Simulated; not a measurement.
# The series with 65 electrons, Pa²⁶⁺ to Ts⁵²⁺

What does a rising nuclear charge do to the levels of a fixed set of electrons? The series is run ion by ion, all in [Kr] 4d10 4f14 5s2 5p3.

Method: Dirac Kohn-Sham, BLYP, spin-unpolarised, spherical densities, finite nucleus; open shells are shared between the two j in proportion to 2j + 1. Code: a radial shooting solver on a logarithmic mesh, Libxc functionals.

## Step 1: Starting point

| Property | Result |
| --- | --- |
| electrons | 65 |
| ions | Pa²⁶⁺, Np²⁸⁺, Am³⁰⁺, Bk³²⁺, Es³⁴⁺, Md³⁶⁺, Lr³⁸⁺, Db⁴⁰⁺, Bh⁴²⁺, Mt⁴⁴⁺, Rg⁴⁶⁺, Mc⁵⁰⁺, Ts⁵²⁺ |
| configuration | [Kr] 4d10 4f14 5s2 5p3 |

The outer shells:

[Kr] 4d10 4f14 5s2 5p3
```
[Kr] core
4d [↑↓][↑↓][↑↓][↑↓][↑↓]
4f [↑↓][↑↓][↑↓][↑↓][↑↓][↑↓][↑↓]
5s [↑↓]
5p [↑ ][↑ ][↑ ]
```

In the logs a row gives level, spin channel, occupation and eigenvalue; Etot, Ekin, Encl (electron-nucleus), Eh (Hartree) and Exc are energies, all in hartree; err is the last residual, it the number of iterations.

## Step 2: Pa²⁶⁺

Input:

```text
Z 91
configuration [Kr] 4d10 4f14 5s2 5p3
relativity Dirac
functional b88,lyp
spin unpolarised
j_filling average
nucleus finite rms 5.6995 fm
c 137.035999084
```

What it wrote:

```text
1s1/2   1   2.0000       -4164.70944104
2s1/2   1   2.0000        -794.97542248
2p1/2   1   2.0000        -768.03154734
2p3/2   1   4.0000        -634.70871180
3s1/2   1   2.0000        -218.00282836
3p1/2   1   2.0000        -205.60313881
3p3/2   1   4.0000        -174.90364304
3d3/2   1   4.0000        -154.94182586
3d5/2   1   6.0000        -148.66204672
4s1/2   1   2.0000         -72.63097738
4p1/2   1   2.0000         -67.01734441
4p3/2   1   4.0000         -58.93721917
4d3/2   1   4.0000         -49.89354543
4d5/2   1   6.0000         -48.38293817
4f5/2   1   6.0000         -36.50833427
4f7/2   1   8.0000         -36.10808428
5s1/2   1   2.0000         -32.51231045
5p1/2   1   1.0000         -30.17325471
5p3/2   1   2.0000         -27.78873989
Etot -27011.354241159403
Ekin 32897.10228591888
Encl -67894.9489694621
Eh 8430.737958962152
Exc -444.2455165783358
err 1.161603829105209e-08
it 14
```

The top filled level is 5p3/2, -756.17 eV.

Radial moments (bohr):

```
level  occupation  energy (eV)     <r>  outermost maximum (interpolated)  90 % within  nodes
4p3/2           4      -1603.8  0.3571                             0.339        0.515      2
4d3/2           4      -1357.7  0.3529                             0.326        0.522      1
4d5/2           6      -1316.6  0.3632                             0.336        0.536      1
4f5/2           6      -993.44  0.3489                             0.285        0.537      0
4f7/2           8      -982.55  0.3538                             0.289        0.544      0
5s1/2           2      -884.71  0.6372                             0.624        0.890      4
5p1/2           1      -821.06  0.6527                             0.637        0.916      3
5p3/2           2      -756.17  0.7068                             0.695        0.989      3
```

The radial density on a logarithmic grid:

```
r (bohr)  4πr²ρ (e/bohr)
0.000551           9.517
0.000816           16.45
 0.00122           27.96
 0.00180           45.29
 0.00267           69.61
 0.00398           99.81
 0.00589           127.3
 0.00871           140.2
  0.0130           131.9
  0.0192           123.1
  0.0285           146.9
  0.0425           175.1
  0.0628           148.9
  0.0930           151.0
   0.139           160.0
   0.205           103.6
   0.304           118.0
   0.453           61.90
   0.671           18.59
   0.993           2.785
    1.48         0.03866
```

## Step 3: Np²⁸⁺

Input:

```text
Z 93
configuration [Kr] 4d10 4f14 5s2 5p3
relativity Dirac
functional b88,lyp
spin unpolarised
j_filling average
nucleus finite rms 5.7436 fm
c 137.035999084
```

What it wrote:

```text
1s1/2   1   2.0000       -4392.38621036
2s1/2   1   2.0000        -846.73763546
2p1/2   1   2.0000        -818.78419726
2p3/2   1   4.0000        -670.24733140
3s1/2   1   2.0000        -234.95816514
3p1/2   1   2.0000        -222.05531612
3p3/2   1   4.0000        -187.64476082
3d3/2   1   4.0000        -166.99101737
3d5/2   1   6.0000        -160.03349136
4s1/2   1   2.0000         -79.93967645
4p1/2   1   2.0000         -74.05268193
4p3/2   1   4.0000         -64.87916872
4d3/2   1   4.0000         -55.43557578
4d5/2   1   6.0000         -53.72988020
4f5/2   1   6.0000         -41.32573433
4f7/2   1   8.0000         -40.86452080
5s1/2   1   2.0000         -36.44933547
5p1/2   1   1.0000         -33.95686054
5p3/2   1   2.0000         -31.17343913
Etot -28530.817454680673
Ekin 35158.33910092103
Encl -71955.50766986355
Eh 8726.09162302162
Exc -459.7405087597733
err 9.639093186012782e-09
it 14
```

The top filled level is 5p3/2, -848.27 eV.

## Step 4: Am³⁰⁺

Input:

```text
Z 95
configuration [Kr] 4d10 4f14 5s2 5p3
relativity Dirac
functional b88,lyp
spin unpolarised
j_filling average
nucleus finite rms 5.9048 fm
c 137.035999084
```

What it wrote:

```text
1s1/2   1   2.0000       -4629.12068134
2s1/2   1   2.0000        -901.08429416
2p1/2   1   2.0000        -872.16022634
2p3/2   1   4.0000        -706.87231462
3s1/2   1   2.0000        -252.81290356
3p1/2   1   2.0000        -239.40961717
3p3/2   1   4.0000        -200.89463041
3d3/2   1   4.0000        -179.54080277
3d5/2   1   6.0000        -171.85049394
4s1/2   1   2.0000         -87.65951271
4p1/2   1   2.0000         -81.49648235
4p3/2   1   4.0000         -71.10282007
4d3/2   1   4.0000         -61.25533137
4d5/2   1   6.0000         -59.33577272
4f5/2   1   6.0000         -46.40255792
4f7/2   1   8.0000         -45.87402344
5s1/2   1   2.0000         -40.61466485
5p1/2   1   1.0000         -37.96698621
5p3/2   1   2.0000         -34.73435552
Etot -30105.727250495424
Ekin 37558.23779364108
Encl -76212.17182489322
Eh 9023.733416822884
Exc -475.5266360661693
err 8.03667522539583e-09
it 14
```

5p3/2 is the highest filled level (-945.17 eV).

## Step 5: Bk³²⁺

Input:

```text
Z 97
configuration [Kr] 4d10 4f14 5s2 5p3
relativity Dirac
functional b88,lyp
spin unpolarised
j_filling average
nucleus finite rms 5.8153 fm
c 137.035999084
```

What it wrote:

```text
1s1/2   1   2.0000       -4876.22043855
2s1/2   1   2.0000        -958.31313774
2p1/2   1   2.0000        -928.33072170
2p3/2   1   4.0000        -744.58111735
3s1/2   1   2.0000        -271.64251372
3p1/2   1   2.0000        -257.71143644
3p3/2   1   4.0000        -214.65301593
3d3/2   1   4.0000        -192.59096408
3d5/2   1   6.0000        -184.10984002
4s1/2   1   2.0000         -95.81333269
4p1/2   1   2.0000         -89.36313667
4p3/2   1   4.0000         -77.60781370
4d3/2   1   4.0000         -67.35254993
4d5/2   1   6.0000         -65.19919038
4f5/2   1   6.0000         -51.73729509
4f7/2   1   8.0000         -51.13468104
5s1/2   1   2.0000         -45.01684058
5p1/2   1   1.0000         -42.20945374
5p3/2   1   2.0000         -38.47149626
Etot -31740.31527405752
Ekin 40127.2678984902
Encl -80699.99778136826
Eh 9324.085487135382
Exc -491.670878314837
err 7.093095070794238e-09
it 14
```

The top filled level is 5p3/2, -1046.9 eV.

## Step 6: Es³⁴⁺

Input:

```text
Z 99
configuration [Kr] 4d10 4f14 5s2 5p3
relativity Dirac
functional b88,lyp
spin unpolarised
j_filling average
nucleus finite rms 5.8505 fm
c 137.035999084
```

What it wrote:

```text
1s1/2   1   2.0000       -5133.33686999
2s1/2   1   2.0000       -1018.44165666
2p1/2   1   2.0000        -987.46351854
2p3/2   1   4.0000        -783.38139900
3s1/2   1   2.0000        -291.45649019
3p1/2   1   2.0000        -277.00549204
3p3/2   1   4.0000        -228.92308461
3d3/2   1   4.0000        -206.14446716
3d5/2   1   6.0000        -196.81117138
4s1/2   1   2.0000        -104.40615364
4p1/2   1   2.0000         -97.66742948
4p3/2   1   4.0000         -84.39510296
4d3/2   1   4.0000         -73.72813834
4d5/2   1   6.0000         -71.31976580
4f5/2   1   6.0000         -57.32934868
4f7/2   1   8.0000         -56.64546420
5s1/2   1   2.0000         -49.65905888
5p1/2   1   1.0000         -46.69043190
5p3/2   1   2.0000         -42.38536392
Etot -33434.58033150016
Ekin 42862.63391344731
Encl -85416.3106824123
Eh 9627.266225676112
Exc -508.16978821128384
err 6.288495959368009e-09
it 14
```

5p3/2 is the highest filled level (-1153.4 eV).

## Step 7: Md³⁶⁺

Input:

```text
Z 101
configuration [Kr] 4d10 4f14 5s2 5p3
relativity Dirac
functional b88,lyp
spin unpolarised
j_filling average
nucleus finite rms 5.8921 fm
c 137.035999084
```

What it wrote:

```text
1s1/2   1   2.0000       -5401.28716076
2s1/2   1   2.0000       -1081.69938669
2p1/2   1   2.0000       -1049.76401453
2p3/2   1   4.0000        -823.27422759
3s1/2   1   2.0000        -312.31533266
3p1/2   1   2.0000        -297.34637726
3p3/2   1   4.0000        -243.70618623
3d3/2   1   4.0000        -220.20258168
3d5/2   1   6.0000        -209.95247670
4s1/2   1   2.0000        -113.45749246
4p1/2   1   2.0000        -106.42717767
4p3/2   1   4.0000         -91.46516840
4d3/2   1   4.0000         -80.38258830
4d5/2   1   6.0000         -77.69670981
4f5/2   1   6.0000         -63.17781897
4f7/2   1   8.0000         -62.40504275
5s1/2   1   2.0000         -54.54915048
5p1/2   1   1.0000         -51.41716915
5p3/2   1   2.0000         -46.47631533
Etot -35191.66287131194
Ekin 45786.57267007082
Encl -90386.7731260311
Eh 9933.60986475233
Exc -525.0722801039985
err 5.63692690420234e-09
it 14
```

The top filled level is 5p3/2, -1264.7 eV.

## Step 8: Lr³⁸⁺

Input:

```text
Z 103
configuration [Kr] 4d10 4f14 5s2 5p3
relativity Dirac
functional b88,lyp
spin unpolarised
j_filling average
nucleus finite rms 5.9465 fm
c 137.035999084
```

What it wrote:

```text
1s1/2   1   2.0000       -5680.63958734
2s1/2   1   2.0000       -1148.28228624
2p1/2   1   2.0000       -1115.45964452
2p3/2   1   4.0000        -864.26245325
3s1/2   1   2.0000        -334.27213903
3p1/2   1   2.0000        -318.79440778
3p3/2   1   4.0000        -259.00441259
3d3/2   1   4.0000        -234.76727242
3d5/2   1   6.0000        -223.53229433
4s1/2   1   2.0000        -122.98519386
4p1/2   1   2.0000        -115.66222022
4p3/2   1   4.0000         -98.81885319
4d3/2   1   4.0000         -87.31671821
4d5/2   1   6.0000         -84.32949972
4f5/2   1   6.0000         -69.28205948
4f7/2   1   8.0000         -68.41232529
5s1/2   1   2.0000         -59.69459348
5p1/2   1   1.0000         -56.39774353
5p3/2   1   2.0000         -50.74486043
Etot -37014.16678413265
Ekin 48917.34134668035
Encl -95632.50112405265
Eh 10243.411642484465
Exc -542.4186492448162
err 5.043228489191687e-09
it 14
```

Highest occupied level: 5p3/2 at -1380.8 eV.

## Step 9: Db⁴⁰⁺

Input:

```text
Z 105
configuration [Kr] 4d10 4f14 5s2 5p3
relativity Dirac
functional b88,lyp
spin unpolarised
j_filling average
nucleus finite rms 5.9599 fm
c 137.035999084
```

What it wrote:

```text
1s1/2   1   2.0000       -5972.33955892
2s1/2   1   2.0000       -1218.46981675
2p1/2   1   2.0000       -1184.81612887
2p3/2   1   4.0000        -906.34692456
3s1/2   1   2.0000        -357.40076681
3p1/2   1   2.0000        -341.41982453
3p3/2   1   4.0000        -274.81938958
3d3/2   1   4.0000        -249.84006737
3d5/2   1   6.0000        -237.54867430
4s1/2   1   2.0000        -133.01340651
4p1/2   1   2.0000        -125.39556872
4p3/2   1   4.0000        -106.45693287
4d3/2   1   4.0000         -94.53128925
4d5/2   1   6.0000         -91.21752239
4f5/2   1   6.0000         -75.64137607
4f7/2   1   8.0000         -74.66616724
5s1/2   1   2.0000         -65.10510276
5p1/2   1   1.0000         -61.64143348
5p3/2   1   2.0000         -55.19150292
Etot -38905.8432387267
Ekin 52283.67002981517
Encl -101186.29467729194
Eh 10557.051211881928
Exc -560.2698031318646
err 1.604515559857381e-08
it 13
```

The top filled level is 5p3/2, -1501.8 eV.

## Step 10: Bh⁴²⁺

Input:

```text
Z 107
configuration [Kr] 4d10 4f14 5s2 5p3
relativity Dirac
functional b88,lyp
spin unpolarised
j_filling average
nucleus finite rms 5.9733 fm
c 137.035999084
```

What it wrote:

```text
1s1/2   1   2.0000       -6276.98439421
2s1/2   1   2.0000       -1292.48849826
2p1/2   1   2.0000       -1258.12758921
2p3/2   1   4.0000        -949.53085088
3s1/2   1   2.0000        -381.76279218
3p1/2   1   2.0000        -365.29991661
3p3/2   1   4.0000        -291.15364195
3d3/2   1   4.0000        -265.42333727
3d5/2   1   6.0000        -252.00034105
4s1/2   1   2.0000        -143.56312357
4p1/2   1   2.0000        -135.65265643
4p3/2   1   4.0000        -114.38057236
4d3/2   1   4.0000        -102.02741565
4d5/2   1   6.0000         -98.36044988
4f5/2   1   6.0000         -82.25533802
4f7/2   1   8.0000         -81.16567142
5s1/2   1   2.0000         -70.78951560
5p1/2   1   1.0000         -67.15850601
5p3/2   1   2.0000         -59.81691042
Etot -40869.66410309695
Ekin 55907.92434884925
Encl -107073.76997463465
Eh 10874.855481762866
Exc -578.6739590744203
err 1.0056345706109043e-08
it 13
```

Highest occupied level: 5p3/2 at -1627.7 eV.

## Step 11: Mt⁴⁴⁺

Input:

```text
Z 109
configuration [Kr] 4d10 4f14 5s2 5p3
relativity Dirac
functional b88,lyp
spin unpolarised
j_filling average
nucleus finite rms 6.0196 fm
c 137.035999084
```

What it wrote:

```text
1s1/2   1   2.0000       -6595.14296612
2s1/2   1   2.0000       -1370.56911787
2p1/2   1   2.0000       -1335.72697201
2p3/2   1   4.0000        -993.81790320
3s1/2   1   2.0000        -407.42111784
3p1/2   1   2.0000        -390.52150981
3p3/2   1   4.0000        -308.00999131
3d3/2   1   4.0000        -281.51973180
3d5/2   1   6.0000        -266.88617148
4s1/2   1   2.0000        -154.65596777
4p1/2   1   2.0000        -146.46202004
4p3/2   1   4.0000        -122.59111229
4d3/2   1   4.0000        -109.80637479
4d5/2   1   6.0000        -105.75806082
4f5/2   1   6.0000         -89.12362804
4f7/2   1   8.0000         -87.91004214
5s1/2   1   2.0000         -76.75698439
5p1/2   1   1.0000         -72.96043938
5p3/2   1   2.0000         -64.62183624
Etot -42908.67890567134
Ekin 59813.01990449341
Encl -113321.1783930182
Eh 11197.160695941884
Exc -597.681113088435
err 7.699620461620106e-09
it 13
```

The top filled level is 5p3/2, -1758.4 eV.

## Step 12: Rg⁴⁶⁺

Input:

```text
Z 111
configuration [Kr] 4d10 4f14 5s2 5p3
relativity Dirac
functional b88,lyp
spin unpolarised
j_filling average
nucleus finite rms 6.0522 fm
c 137.035999084
```

What it wrote:

```text
1s1/2   1   2.0000       -6928.04973796
2s1/2   1   2.0000       -1453.09145676
2p1/2   1   2.0000       -1418.01553609
2p3/2   1   4.0000       -1039.20793108
3s1/2   1   2.0000        -434.47540230
3p1/2   1   2.0000        -417.18867920
3p3/2   1   4.0000        -325.39016684
3d3/2   1   4.0000        -298.13087432
3d5/2   1   6.0000        -282.20402120
4s1/2   1   2.0000        -166.32459124
4p1/2   1   2.0000        -157.85752916
4p3/2   1   4.0000        -131.08957546
4d3/2   1   4.0000        -117.86916248
4d5/2   1   6.0000        -113.40983499
4f5/2   1   6.0000         -96.24569562
4f7/2   1   8.0000         -94.89825166
5s1/2   1   2.0000         -83.02056046
5p1/2   1   1.0000         -79.06068359
5p3/2   1   2.0000         -69.60692934
Etot -45027.96620778296
Ekin 64041.48338920163
Encl -119976.53221578358
Eh 11524.462026247409
Exc -617.3794074484284
err 8.997596937728144e-09
it 13
```

Highest occupied level: 5p3/2 at -1894.1 eV.

## Step 13: Mc⁵⁰⁺

Input:

```text
Z 115
configuration [Kr] 4d10 4f14 5s2 5p3
relativity Dirac
functional b88,lyp
spin unpolarised
j_filling average
nucleus finite rms 6.1036 fm
c 137.035999084
```

What it wrote:

```text
1s1/2   1   2.0000       -7642.21973590
2s1/2   1   2.0000       -1632.90715992
2p1/2   1   2.0000       -1598.55974243
2p3/2   1   4.0000       -1133.30263418
3s1/2   1   2.0000        -493.15417249
3p1/2   1   2.0000        -475.34595500
3p3/2   1   4.0000        -361.73154425
3d3/2   1   4.0000        -332.90636008
3d5/2   1   6.0000        -314.12895625
4s1/2   1   2.0000        -191.51676366
4p1/2   1   2.0000        -182.56475879
4p3/2   1   4.0000        -148.95555886
4d3/2   1   4.0000        -134.85130803
4d5/2   1   6.0000        -129.47458488
4f5/2   1   6.0000        -111.24971998
4f7/2   1   8.0000        -109.60277301
5s1/2   1   2.0000         -96.48806607
5p1/2   1   1.0000         -92.21849794
5p3/2   1   2.0000         -80.12074706
Etot -49526.68283554414
Ekin 73633.98578168417
Encl -134697.49282869295
Eh 12196.019650210266
Exc -659.1954387456225
err 1.4315921059204331e-08
it 13
```

Highest occupied level: 5p3/2 at -2180.2 eV.

## Step 14: Ts⁵²⁺

Input:

```text
Z 117
configuration [Kr] 4d10 4f14 5s2 5p3
relativity Dirac
functional b88,lyp
spin unpolarised
j_filling average
nucleus finite rms 6.1289 fm
c 137.035999084
```

What it wrote:

```text
1s1/2   1   2.0000       -8025.84606921
2s1/2   1   2.0000       -1731.03442604
2p1/2   1   2.0000       -1697.97186173
2p3/2   1   4.0000       -1182.00900253
3s1/2   1   2.0000        -524.99724149
3p1/2   1   2.0000        -507.12784909
3p3/2   1   4.0000        -380.69744022
3d3/2   1   4.0000        -351.07510182
3d5/2   1   6.0000        -330.73232418
4s1/2   1   2.0000        -205.11289402
4p1/2   1   2.0000        -195.97048200
4p3/2   1   4.0000        -158.32582685
4d3/2   1   4.0000        -143.77331531
4d5/2   1   6.0000        -137.88690577
4f5/2   1   6.0000        -119.13098845
4f7/2   1   8.0000        -117.31739383
5s1/2   1   2.0000        -103.72140718
5p1/2   1   1.0000         -99.31293950
5p3/2   1   2.0000         -85.65111524
Etot -51917.37878029835
Ekin 79098.56151028437
Encl -142875.83456432912
Eh 12541.41690902522
Exc -681.5226352788146
err 3.2548418272827423e-09
it 14
```

5p3/2 is the highest filled level (-2330.7 eV).

## Step 15: All runs together

```
  ion  E (hartree)  ε(4f5/2) (eV)  ε(4f7/2) (eV)  ε(5s1/2) (eV)  ε(5p1/2) (eV)  ε(5p3/2) (eV)  <r>(5p3/2) (bohr)
Pa²⁶⁺  -27011.3542        -993.44        -982.55        -884.71        -821.06        -756.17             0.7068
Np²⁸⁺  -28530.8175        -1124.5        -1112.0        -991.84        -924.01        -848.27             0.6770
Am³⁰⁺  -30105.7273        -1262.7        -1248.3        -1105.2        -1033.1        -945.17             0.6497
Bk³²⁺  -31740.3153        -1407.8        -1391.4        -1225.0        -1148.6        -1046.9             0.6245
Es³⁴⁺  -33434.5803        -1560.0        -1541.4        -1351.3        -1270.5        -1153.4             0.6013
Md³⁶⁺  -35191.6629        -1719.2        -1698.1        -1484.4        -1399.1        -1264.7             0.5797
Lr³⁸⁺  -37014.1668        -1885.3        -1861.6        -1624.4        -1534.7        -1380.8             0.5597
Db⁴⁰⁺  -38905.8432        -2058.3        -2031.8        -1771.6        -1677.3        -1501.8             0.5410
Bh⁴²⁺  -40869.6641        -2238.3        -2208.6        -1926.3        -1827.5        -1627.7             0.5234
Mt⁴⁴⁺  -42908.6789        -2425.2        -2392.2        -2088.7        -1985.4        -1758.4             0.5070
Rg⁴⁶⁺  -45027.9662        -2619.0        -2582.3        -2259.1        -2151.4        -1894.1             0.4915
Mc⁵⁰⁺  -49526.6828        -3027.3        -2982.4        -2625.6        -2509.4        -2180.2             0.4632
Ts⁵²⁺  -51917.3788        -3241.7        -3192.4        -2822.4        -2702.4        -2330.7             0.4502
```

**Reading.** From Pa²⁶⁺ to Ts⁵²⁺ the 5p3/2 level deepens by a factor 3.08 and shrinks by a factor 1.57. The order of these tabulated levels, which need not hold every outer shell, does not change along the series. The configuration is held, so it need not be the ground state of every ion.

Cost: 13 timed runs behind this needed 0.11 to 0.12 s of wall time each (median 0.12 s), on one thread (processor not recorded).
